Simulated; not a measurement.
# Ce2ThO6 (Immm): the equilibrium volume, part 4 of 4

At what volume is Ce2ThO6 (Immm) free of pressure?

DFT PBEsol, scalar-relativistic, plane waves, PAW. The steps go on from the part before.

### 7 The same volume again, shape and atoms relaxed

input.yaml reads:

```yaml
crystal:
  lattice:
    - [-1.9306048643, 2.7264329974, 5.7788279174]
    - [1.9306048643, -2.7264329974, 5.7788279174]
    - [1.9306048643, 2.7264329974, -5.7788279174]
  atoms:
    - { symbol: Ce, position: [0.6678401886, 0.6678401886, 0.0] }
    - { symbol: Ce, position: [0.3321598114, 0.3321598114, 0.0] }
    - { symbol: O, position: [0.7453083919, 0.5, 0.2453083919] }
    - { symbol: O, position: [0.4211572896, 0.1688444536, 0.252312836] }
    - { symbol: O, position: [0.0834683825, 0.8311555464, 0.252312836] }
    - { symbol: O, position: [0.2546916081, 0.5, 0.7546916081] }
    - { symbol: O, position: [0.9165316175, 0.1688444536, 0.747687164] }
    - { symbol: O, position: [0.5788427104, 0.8311555464, 0.747687164] }
    - { symbol: Th, position: [0.0, 0.0, 0.0] }
basis:
  ecutwfc: 420
  ecutrho_ratio: 4
kpoints:
  mp_grid: { grid: [6, 6, 6] }
hamiltonian:
  xc: pbesol
scf:
  occupations: { method: gaussian, width: 0.05 }
output:
  forces: true
  stress: true
  eigenvalues: true
relax:
  f_tol: 0.01
  max_steps: 40
  cell: { stress_tol: 0.1, fix: [volume] }
```

Run with:

```
> dft run input.yaml --threads 8 --pin off --max-ram 12288MiB --backend cpu --events-out ev --progress --plain --runs-dir out
```

Standard output:

```text
Warning: RAYON_NUM_THREADS=8 ignored (pool sized by the plan → 8); use --threads N
basis.fft_grid_basis auto: the FFT boxes are laid along the combinations [[1, 0, 1], [0, 1, 1], [0, 0, 1]] of the cell's own vectors, 5.453, 3.861 and 6.675 Å long. The dense box has 40×27×45 points. Along the cell's own vectors, as sized, it would have 45×45×45, 1.88 times as many. Of the 8 symmetry operations that the crystal satisfies within crystal.symmetry.tolerance (time reversal apart; of a slab, those that keep its plane) the dense box along the cell's own vectors carries 8, and the one as laid loses 6 of those. basis.fft_grid_basis: typed keeps the cell's own vectors: state it where this run's energies or levels are differenced outside the engine with another run's, or held beside a run that keeps those vectors.
band count auto-derived: 55 (N_el = 72.0; filled up to band 36; 45 by the electrons, moments and atoms)
Engine: dft, aarch64-unknown-linux-gnu
Pseudopotentials: kind: paw
Pseudopotential: Ce, paw, valence charge 12, recommended cutoff 420 eV (normal), Ce.paw
Pseudopotential: O, paw, valence charge 6, recommended cutoff 420 eV (normal), O.paw
Pseudopotential: Th, paw, valence charge 12, recommended cutoff 420 eV (normal), Th.paw
Functional definition: PBEsol
  exchange = pbesol_x
  correlation = pbesol_c
Crystal: 9 atoms, lattice volume = 121.671 Å³
Basis set: ecut = 420 eV, 2381 PW (Γ), FFT grids on a1+a3, a2+a3, a3, exchange–correlation on 80×54×90 points (8 copies of the dense FFT grid, shifted against one another)
Bands: 55, of which v1, the nominal top of the filled ones, is band 36 counted from 1 (35 counted from 0)
Symmetry: 8 space group operations
Space group: Immm (ITA 71), of the structure as read, at distance tolerance 5.0e-5 Å
k-points: 46 of 216
Non-local potential: Ce, projectors of the file, l = 0: 3, l = 1: 2, l = 2: 2, l = 3: 3
Non-local potential: O, projectors of the file, l = 0: 2, l = 1: 2, l = 2: 1
Non-local potential: Th, projectors of the file, l = 0: 3, l = 1: 2, l = 2: 2, l = 3: 3
PAW form: soft (Blöchl's): semilocal exchange-correlation on the pseudo side does not see the compensation charge
PAW frozen core: Ce, regenerated for the run's functional, and the local potential with it (the file was generated under x = pbe(κ = 0.804, μ = 0.2195149727645171), c = pbe(β = 0.06672455060314922))
PAW frozen core: O, regenerated for the run's functional, and the local potential with it (the file was generated under x = pbe(κ = 0.804, μ = 0.2195149727645171), c = pbe(β = 0.06672455060314922))
PAW frozen core: Th, regenerated for the run's functional, and the local potential with it (the file was generated under x = pbe(κ = 0.804, μ = 0.2195149727645171), c = pbe(β = 0.06672455060314922))
PAW one-centre angular grid: Ce, 590 points (default); XC on 64 Gauss nodes
PAW one-centre angular grid: O, 110 points (default); XC on 64 Gauss nodes
PAW one-centre angular grid: Th, 590 points (default); XC on 64 Gauss nodes
Initial density: superposition of atomic densities (neutral atoms: chi_scale 0, normalization atom), corrected by the library's trained network
Initial wavefunctions: pseudopotential atomic-orbital guess
Functional: x = pbesol(κ = 0.804, μ = 0.12345679012345678), c = pbesol(β = 0.046)
SCF iter   1: F=—  HF=-29408.451330 eV  |F-HF|=—  |Δ(HF+E_count)|=         —  Δρ=1.91e-2  dr2=3.95e-1  ethr=1.77e-3  ⟨swp⟩=5.7  Hψ=10487  notcnv=0  defer=10
preconditioner: auto → Resta (q_TF=auto, 2.500 Å⁻¹)  ε∞=7.1  [insulator: Δε(μ)=1.823 eV  Ē_g=11.046 eV  σ=0.050 eV  W_gap=1.00  n_scr=34 (ndim 8)  ℏωp=27.3 eV  f_vac=0.031  D(μ)=0.00/eV (n_scr^D=0)  ε∞_Penn≈7.1]
SCF iter   2: F=—  HF=-29408.431695 eV  |F-HF|=—  |Δ(HF+E_count)|=   1.96e-2  Δρ=1.63e-2  dr2=3.73e-1  ethr=5.48e-4  ⟨swp⟩=2.9  Hψ=4613  notcnv=0  defer=335
SCF iter   3: F=—  HF=-29408.382996 eV  |F-HF|=—  |Δ(HF+E_count)|=   4.87e-2  Δρ=2.92e-3  dr2=7.60e-3  ethr=5.18e-4  ⟨swp⟩=3.3  Hψ=3597  notcnv=0  defer=335
SCF iter   4: F=—  HF=-29408.381949 eV  |F-HF|=—  |Δ(HF+E_count)|=   1.05e-3  Δρ=1.21e-3  dr2=9.06e-4  ethr=1.06e-5  ⟨swp⟩=2.0  Hψ=4043  notcnv=0  defer=335
SCF iter   5: F=—  HF=-29408.382182 eV  |F-HF|=—  |Δ(HF+E_count)|=   2.33e-4  Δρ=5.95e-4  dr2=3.38e-4  ethr=1.26e-6  ⟨swp⟩=2.0  Hψ=3209  notcnv=0  defer=335
SCF iter   6: F=—  HF=-29408.382146 eV  |F-HF|=—  |Δ(HF+E_count)|=   3.59e-5  Δρ=1.15e-4  dr2=1.51e-5  ethr=4.70e-7  ⟨swp⟩=2.0  Hψ=3082  notcnv=0  defer=335
SCF iter   7: F=—  HF=-29408.382167 eV  |F-HF|=—  |Δ(HF+E_count)|=   2.06e-5  Δρ=5.77e-5  dr2=4.10e-6  ethr=2.09e-8  ⟨swp⟩=2.3  Hψ=3915  notcnv=0  defer=335
SCF iter   8: F=—  HF=-29408.382167 eV  |F-HF|=—  |Δ(HF+E_count)|=   1.64e-7  Δρ=1.61e-5  dr2=2.96e-7  ethr=5.69e-9  ⟨swp⟩=1.8  Hψ=2345  notcnv=0  defer=335
SCF iter   9: F=-29408.382167 eV  HF=-29408.382167 eV  |F-HF|=2.25e-8  |Δ(HF+E_count)|=   4.62e-8  Δρ=4.50e-6  dr2=3.35e-8  ethr=1.39e-10  ⟨swp⟩=11.5  Hψ=12199  notcnv=0
SCF 1 converged in 9 iterations: F = -29408.382167 eV  dr2 = 3.35e-8
relax step   1: F+E_penalty+E_count = -29408.38216716 eV  Δ(F+E_penalty+E_count) = +0.000e0 eV  max|allowed force component| = 3.581e-3 eV/Å  Δτ_max = 0.0000 Å  P = +0.004 GPa  Ω = 121.671 Å³  fix = [volume]  reactions: volume +0.004 GPa  (9 SCF iters, dr2 threshold 1.00e-7 eV, accepted)
Initial density: handed on by an earlier stage of this run
Initial wavefunctions: pseudopotential atomic-orbital guess (no wavefunctions were taken with the density)
iter 1 solved again at ethr=8.24e-8 eV; its pass at ethr=3.10e-3 eV (dr2=5.93e-5 eV) is discarded
SCF iter   1: F=—  HF=-29408.382149 eV  |F-HF|=—  |Δ(HF+E_count)|=         —  Δρ=5.07e-6  dr2=3.94e-8  ethr=8.24e-8  ⟨swp⟩=3.2  Hψ=17702  notcnv=0
preconditioner: auto → Resta (q_TF=auto, 2.500 Å⁻¹)  ε∞=7.0  [insulator: Δε(μ)=1.956 eV  Ē_g=11.129 eV  σ=0.050 eV  W_gap=1.00  n_scr=34 (ndim 8)  ℏωp=27.3 eV  f_vac=0.032  D(μ)=0.00/eV (n_scr^D=0)  ε∞_Penn≈7.0]
SCF iter   2: F=—  HF=-29408.382167 eV  |F-HF|=—  |Δ(HF+E_count)|=   1.83e-5  Δρ=6.39e-6  dr2=5.91e-8  ethr=5.47e-11  ⟨swp⟩=3.1  Hψ=5604  notcnv=0
SCF iter   3: F=—  HF=-29408.382167 eV  |F-HF|=—  |Δ(HF+E_count)|=   5.81e-9  Δρ=1.24e-6  dr2=3.98e-9  ethr=5.47e-11  ⟨swp⟩=2.0  Hψ=3748  notcnv=0
SCF iter   4: F=—  HF=-29408.382167 eV  |F-HF|=—  |Δ(HF+E_count)|=   1.54e-9  Δρ=8.98e-7  dr2=1.45e-9  ethr=5.53e-12  ⟨swp⟩=2.0  Hψ=3284  notcnv=0
SCF iter   5: F=-29408.382167 eV  HF=-29408.382167 eV  |F-HF|=1.60e-10  |Δ(HF+E_count)|=  6.33e-10  Δρ=4.69e-7  dr2=2.00e-10  ethr=1.00e-12  ⟨swp⟩=4.1  Hψ=9814  notcnv=0
SCF 2 converged in 5 iterations: F = -29408.382167 eV  dr2 = 2.00e-10
relax step   2: F+E_penalty+E_count = -29408.38216719 eV  Δ(F+E_penalty+E_count) = -2.387e-8 eV  max|allowed force component| = 3.534e-3 eV/Å  Δτ_max = 0.0000 Å  P = +0.004 GPa  Ω = 121.671 Å³  fix = [volume]  reactions: volume +0.004 GPa  stress off target by 1.34e-2 GPa on what of the cell is left free  SCF on the basis re-selected at this cell (its energy is not comparable with the rows above)  (5 SCF iters)
basis re-selected at this cell: Δ(F+E_penalty+E_count) = -2.387e-8 eV, ΔP = -0.000 GPa vs the last step (what re-selecting the basis moved, of the pressure what is left beyond the Pulay correction that the steps carried, after the strain that the cell walked since its last selection, with what the two solves' SCF thresholds leave and, on support functions, any second-order correction that the steps lacked; it is no measure of the basis error at this ecutwfc). This SCF's stress stands 1.34e-2 GPa from its target on what of the cell is left free (relax.cell.stress_tol is 1.00e-1 GPa) and its largest allowed force component is 3.53e-3 eV/Å (relax.f_tol is 1.00e-2 eV/Å): within both
SCF converged after 5 iterations
Free energy (F): -29408.382167 eV
Harris-Foulkes:  -29408.382167 eV  (|F-HF|=1.60e-10)
Internal energy: -29408.382167 eV  (E = F + TS)
E sigma→0 (E₀):  -29408.382167 eV
Fermi energy:    12.359244 eV
--- Per-component energies (eV) ---
  E_band       = 100.273220
  E_kinetic    = 2057.880680
  E_local      = -2774.360829  (includes V_loc(G=0)·N_el)
  E_nonlocal   = 324.620814
  E_hartree    = 965.473253
  E_xc         = -1287.336679
  E_vxc        = -1259.409424  (∫ρ·V_xc dr)
  E_paw        = -23548.982799  (= ΣΔE_a)
  E_vpaw       = -179.418647  (= ΣTr[D̂ρ^β])
  E_aug_tail   = 0.014468  (compensation charges beyond the density's cutoff)
  E_ewald      = -5146.492723
  E_core_change = 0.801647  (= ΣΔE_core)
  E_smearing   = -0.000000  (= −TS)
  E_closure    = 0.000000  (closes the sum)
  Σ components = -29408.382167   (vs F -29408.382167, Δ=0.00e0)
--- Forces (eV/Å), atoms counted from 1 ---
  atom   1  Ce     0.00000000     0.00000000    -0.00353429
  atom   2  Ce     0.00000000     0.00000000     0.00353429
  atom   3  O      0.00000000     0.00058602     0.00000000
  atom   4  O      0.00000000     0.00128961    -0.00289808
  atom   5  O      0.00000000     0.00128961     0.00289808
  atom   6  O      0.00000000    -0.00058602     0.00000000
  atom   7  O      0.00000000    -0.00128961    -0.00289808
  atom   8  O      0.00000000    -0.00128961     0.00289808
  atom   9  Th     0.00000000     0.00000000     0.00000000
  max |Σ_I F_I| component: 4.34e-19 eV/Å
--- Stress (GPa, compression-positive) ---
       -0.008920       0.000000       0.000000
        0.000000       0.002821       0.000000
        0.000000       0.000000       0.017123
  P = ⅓ Tr σ = 0.0037 GPa (0.037 kbar)
--- Band table (eV; the first three rows and the last of 46) ---
  k-point 0: bands = ["-24.6419", "-20.9734", "-20.8060", "-6.7028", "-6.6140", "-6.3934", "-6.2902", "-4.9977", "-4.0008", "-3.7104", "-3.4915", "-3.0810", "-3.0711", "-2.6665", "-2.0560", "-1.5154", "-1.2304", "-0.6176", "7.3905", "7.3943", "7.3989", "8.2543", "8.4848", "9.2132", "9.4098", "9.4169", "9.5434", "9.9361", "10.1292", "10.3947", "10.3963", "10.6904", "10.6911", "10.6924", "11.1397", "11.3007", "13.3464", "13.4876", "13.5549", "13.5856", "13.6137", "13.6166", "13.6270", "13.7013", "13.8295", "13.8930", "13.9918", "14.0144", "14.0462", "14.3898", "16.3636", "17.3221", "17.3788", "17.4156", "17.5281"]
  k-point 1: bands = ["-24.6284", "-20.9417", "-20.8070", "-6.7232", "-6.7022", "-6.2849", "-6.2452", "-5.7533", "-4.2176", "-3.7314", "-3.5162", "-3.1307", "-3.0588", "-2.1773", "-1.7504", "-1.4724", "-1.0332", "-0.9429", "7.6402", "7.6453", "8.0781", "8.4537", "8.5779", "8.9129", "9.0358", "9.4504", "9.4968", "10.2432", "10.2474", "10.4210", "10.4438", "10.5345", "10.6039", "10.6085", "11.0473", "11.1090", "13.3938", "13.4780", "13.5050", "13.5972", "13.6004", "13.6134", "13.6755", "13.6876", "13.7265", "13.8789", "13.8926", "13.9278", "14.0462", "14.3839", "16.6379", "17.0046", "17.4834", "17.5086", "17.6802"]
  k-point 2: bands = ["-24.6015", "-20.8759", "-20.8091", "-6.6958", "-6.6802", "-6.6414", "-6.3517", "-6.3094", "-4.6251", "-3.6679", "-3.4345", "-3.2041", "-3.1659", "-1.9393", "-1.7164", "-1.1904", "-0.8750", "-0.7321", "8.0867", "8.0900", "8.3414", "8.3813", "9.2768", "9.3197", "9.3647", "9.4656", "9.4762", "9.9878", "10.0906", "10.1379", "10.3902", "10.4116", "10.5151", "10.5266", "11.2257", "11.2415", "13.3802", "13.4592", "13.5291", "13.5387", "13.5528", "13.5821", "13.6210", "13.6538", "13.7158", "13.7582", "13.8452", "13.8748", "14.1443", "14.3935", "16.5169", "16.8951", "17.3263", "17.5713", "17.6531"]
  k-point 45: bands = ["-24.6408", "-20.9468", "-20.8373", "-7.3867", "-6.3561", "-6.2504", "-4.9231", "-4.8525", "-4.7392", "-3.7982", "-3.6873", "-3.4012", "-2.9560", "-2.6593", "-2.4177", "-1.9535", "-1.3553", "0.2592", "7.2181", "7.9861", "8.0039", "8.0783", "8.2310", "8.8303", "8.8710", "9.8152", "9.8252", "10.1134", "10.2388", "10.2394", "10.2808", "10.4715", "10.4981", "10.6830", "11.0646", "11.1746", "13.4048", "13.4898", "13.5211", "13.5594", "13.5622", "13.6303", "13.7153", "13.7605", "13.8482", "13.8724", "13.9303", "13.9501", "14.0403", "14.3362", "16.7761", "17.2010", "17.3921", "17.4503", "17.4660"]
--- Relaxed structure (1 steps of the walk, 1 accepted, 1 SCFs on fresh bases) ---
  F+E_penalty+E_count = -29408.38216719 eV   max|allowed force component| = 3.534e-3 eV/Å   (the final SCF, on the basis selected at the relaxed cell)
  cell:  # Å, volume = 121.6713 Å³
    - [-1.9306048643, 2.7264329974, 5.7788279174]
    - [1.9306048643, -2.7264329974, 5.7788279174]
    - [1.9306048643, 2.7264329974, -5.7788279174]
  atoms:
    - { symbol: Ce, position: [0.6678401886000002, 0.6678401886000002, 0.0] }
    - { symbol: Ce, position: [0.33215981140000006, 0.33215981140000006, 0.0] }
    - { symbol: O, position: [0.7453083919000001, 0.5000000000000001, 0.24530839190000003] }
    - { symbol: O, position: [0.4211572896, 0.168844453575, 0.252312836025] }
    - { symbol: O, position: [0.08346838245000007, 0.831155546425, 0.252312836025] }
    - { symbol: O, position: [0.2546916081, 0.5, 0.7546916081] }
    - { symbol: O, position: [0.9165316175499998, 0.16884445357499994, 0.7476871639749999] }
    - { symbol: O, position: [0.5788427103999999, 0.831155546425, 0.747687163975] }
    - { symbol: Th, position: [0.0, 0.0, 0.0] }
```

Run time: 11 s. Hardware: 8 threads of Arm Neoverse N1, shared host; peak memory 0.8 GiB.

How the relaxation went:

```
step  energy from step 1 (meV/atom)  largest force component (eV/Å)  pressure (GPa)  volume (Å³/atom)
   1                            0.0                           0.004            0.00            13.519
   2                            0.0                           0.004            0.00            13.519
```

Step 1 is the start. Step 2 repeats the geometry before it on a plane-wave basis chosen anew for the final cell, which leaves the energy as it was. The run keeps the 8 symmetry operations that it found, so it can't reach a distortion that breaks them.

Result: volume 13.519 Å³/atom, pressure 0.00 GPa, mesh gap 1.96 eV.

### 8 The way to zero pressure

```
step   level   mesh       relaxed  volume (Å³/atom)  pressure (GPa)
   2  PBEsol  6×6×6       nothing            15.160          -17.39
   3  PBEsol  6×6×6  shape, atoms            15.160          -17.28
   4  PBEsol  6×6×6  shape, atoms            14.402          -10.69
   5  PBEsol  6×6×6  shape, atoms            13.682           -2.27
   6  PBEsol  6×6×6  shape, atoms            13.519            0.00
   7  PBEsol  6×6×6  shape, atoms            13.519            0.00
```

How the cell compares, before and after:

| cell as typed | before | after | change |
| --- | --- | --- | --- |
| a (Å) | 6.936 | 6.675 | -3.8 % |
| b (Å) | 6.936 | 6.675 | -3.8 % |
| c (Å) | 6.936 | 6.675 | -3.8 % |
| volume (Å³/atom) | 15.160 | 13.519 | -10.8 % |
| shortest distance (Å) | 2.428 | 2.336 | -3.8 % |
| space group | Immm | Immm | same |

### 9 What came out

What follows sums up all 4 parts. Changes of volume or cell count from the first structure of part 1.

| quantity | value |
| --- | --- |
| volume | 13.519 Å³/atom |
| pressure | 0.00 GPa |
| conventional cell | a = 3.861 Å, b = 5.453 Å, c = 11.558 Å, α = 90.00°, β = 90.00°, γ = 90.00° |
| gap on the mesh | 1.96 eV |

Over the 6 runs shown the cell moved from 15.16 to 13.52 Å³/atom, a change of -10.8 %, where the pressure is zero within 0.01 GPa. Spin–orbit coupling is left out, though the cell holds Th; in elements this heavy it can shift levels and gaps by tenths of an eV. No U acts on the 4f shell, so its levels can lie too near the Fermi level.

These are semilocal Kohn-Sham gaps, which aren't the measured quantity. Such gaps usually fall short of the measured ones.
